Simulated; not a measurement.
**BCl2HS: reading failed and doubtful runs**

3 inputs were typed for BCl2HS. Each is run as it stands; the log then has to tell whether the result can be used.

The runs use an electronic-structure code, Gaussian basis; the settings change from run to run.

**1. The molecule**

The geometry comes from an earlier relaxation with PBE0-D4 in a triple-zeta def2 set; it is a stationary point.

SMILES `SB(Cl)Cl`, 5 atoms, charge 0, spin multiplicity 1.

Atoms are counted from 1 here; the program's logs count them from 0.

Bond lengths: S1–B2 1.787 Å, S1–H5 1.343 Å, B2–Cl3 1.746 Å, B2–Cl4 1.747 Å. Angles: B2–S1–H5 96.3°, S1–B2–Cl3 117.5°, S1–B2–Cl4 122.7°, Cl3–B2–Cl4 119.7°.

**2. Attempt 1**

Contents of in.yaml:

```yaml
crystal:
  periodic: [false, false, false]
  atoms:
    - {symbol: S, position_ang: [-0.219925, 2.599556, 0.425541]}
    - {symbol: B, position_ang: [0.457500, -0.707224, 0.338279]}
    - {symbol: Cl, position_ang: [2.548628, -1.896764, 2.597021]}
    - {symbol: Cl, position_ang: [-0.878842, -2.745463, -1.888345]}
    - {symbol: H, position_ang: [-1.813063, 2.610810, -1.550730]}
basis:
  gaussian: {orbitals: pcseg-2}
hamiltonian: {xc: {name: PBEsol}, dispersion: d3bjatm}
```

Started as:

```console
$ dft run in.yaml --threads 4 --pin off --events-out ev --progress --plain --max-ram 10444MiB
```

Standard output:

```text
Functional definition: PBEsol
  name "PBEsol"
  cite "Perdew et al., Phys. Rev. Lett. 100, 136406 (2008) doi:10.1103/PhysRevLett.100.136406"
  cite "Perdew, Burke & Ernzerhof, Phys. Rev. Lett. 77, 3865 (1996) doi:10.1103/PhysRevLett.77.3865"
  parent pbesol
  exchange = pbesol_x
  correlation = pbesol_c
1020 factors; their error is unknown
mean field evaluation 1: about -36476.5912 eV, gradient 3.9e1 eV
mean field evaluation 2: about -36013.0015 eV, gradient 2.3e2 eV
mean field evaluation 4: about -36309.9181 eV, gradient 1.7e2 eV
mean field evaluation 8: about -36488.5025 eV, gradient 1.0e0 eV
mean field evaluation 16: about -36488.4807 eV, gradient 3.2e-2 eV
mean field evaluation 32: about -36488.4909 eV, gradient 3.4e-2 eV
mean field evaluation 64: about -36462.5093 eV, gradient 5.4e1 eV
mean field evaluation 96: about -36488.4864 eV, gradient 4.9e-1 eV
mean field evaluation 128: about -36488.1542 eV, gradient 8.9e0 eV
mean field evaluation 160: about -36487.8731 eV, gradient 8.7e0 eV
mean field evaluation 192: about -36488.3406 eV, gradient 2.6e0 eV
mean field evaluation 224: about -36488.4893 eV, gradient 3.0e-2 eV
mean field evaluation 256: about -36488.4900 eV, gradient 6.3e-2 eV
mean field -36488.49093464 eV, -1340.9273090605 hartree, gradient 3.6e-6 eV, S^2 0.000000; 10 other end points of the search recorded, 0 dependent functions left out
reference -36488.49098413 eV, -1340.9273108793 hartree; 28, 28 occupied and 118, 118 virtual orbitals, 1020 factors
Total energy: -36488.54194025 eV, -1340.9291834820 hartree
```

Wall time 14 s (4 threads of Arm Neoverse V1, shared host).

**Diagnosis.** The run converged, but a converged run isn't a right one. The coordinates are in bohr but typed as ångström. The shortest distance is 2.54 Å (S1–H5), against 1.34 Å in the relaxed molecule. Its energy is no property of the relaxed molecule. To mend it, take the coordinates from the file in ångström.

**3. Attempt 2**

Contents of in.yaml:

```yaml
crystal:
  periodic: [false, false, false]
  atoms:
    - {symbol: S, position_ang: [-0.111724, 1.320600, 0.216179]}
    - {symbol: B, position_ang: [0.232414, -0.359277, 0.171849]}
    - {symbol: Cl, position_ang: [1.294728, -0.963575, 1.319312]}
    - {symbol: Cl, position_ang: [-0.446460, -1.394722, -0.959298]}
    - {symbol: H, position_ang: [-0.921054, 1.326317, -0.787786]}
basis:
  gaussian: {orbitals: aug-pcseg-2}
magnetization: {spin_polarized: true, initial_magnetization: 1}
hamiltonian: {xc: {name: r2SCANh}, dispersion: d4, pseudopotentials: {relativity: none}}
output: {forces: true}
```

Same command.

Standard output:

```text
Error: a molecule whose nuclei and cores have a total charge of 56 cannot have a net charge of 0 together with 1 unpaired electrons
```

It took 0.05 s on 4 threads of Arm Neoverse V1, shared host.

**Diagnosis.** Refused before any calculation. The number of unpaired electrons doesn't fit the electron count. Its coordinates are also moved off the relaxed structure. To mend it, make charge and initial_magnetization agree: an even electron count takes an even number of unpaired electrons.

**4. Attempt 3**

Contents of in.yaml:

```yaml
crystal:
  periodic: [false, false, false]
  atoms:
    - {symbol: S, position_ang: [-0.086251, 1.363902, 0.173458]}
    - {symbol: B, position_ang: [0.279012, -0.340636, 0.195127]}
    - {symbol: Cl, position_ang: [1.349610, -0.975160, 1.372962]}
    - {symbol: Cl, position_ang: [-0.475947, -1.424048, -0.922554]}
    - {symbol: H, position_ang: [-0.935291, 1.362366, -0.849726]}
basis:
  gaussian: {orbitals: def2-SVP, fitting: {mean_field: def2-universal-jkfit}}
hamiltonian: {xc: {name: HF}}
correlation: {method: mp2, frozen_orbitals: {S: 0}}
accuracy: high
```

Same command.

Standard output:

```text
Functional definition: HF
  name "HF"
  cite "Fock, Z. Phys. 61, 126 (1930) doi:10.1007/BF01340294"
  parent pbe
  exchange = exact_x
  correlation = 0
Error: "frozen_orbitals" has no count for B
```

Run time: 0.05 s. Hardware: 4 threads of Arm Neoverse V1, shared host.

**Diagnosis.** Refused before any calculation. Frozen orbitals are typed for one element alone, and the program wants a count for each. Its coordinates are also moved off the relaxed structure. To mend it, leave frozen_orbitals out, or give every element a count that its core really has.

**5. Summary**

| attempt | level | ended | cause | time |
| --- | --- | --- | --- | --- |
| 1 | PBEsol/pcseg-2 | converged | the coordinates are in bohr but typed as ångström | 14 s |
| 2 | r2SCANh/aug-pcseg-2 | refused | the number of unpaired electrons doesn't fit the electron count | 0.05 s |
| 3 | MP2/def2-SVP | refused | frozen orbitals are typed for one element alone, and the program wants a count for each | 0.05 s |

In words: 1 converged, 2 refused. A refusal costs next to no computing time. The dangerous case is the input that converges on a wrong geometry, charge, spin, basis or grid: often only a look at the input shows it.
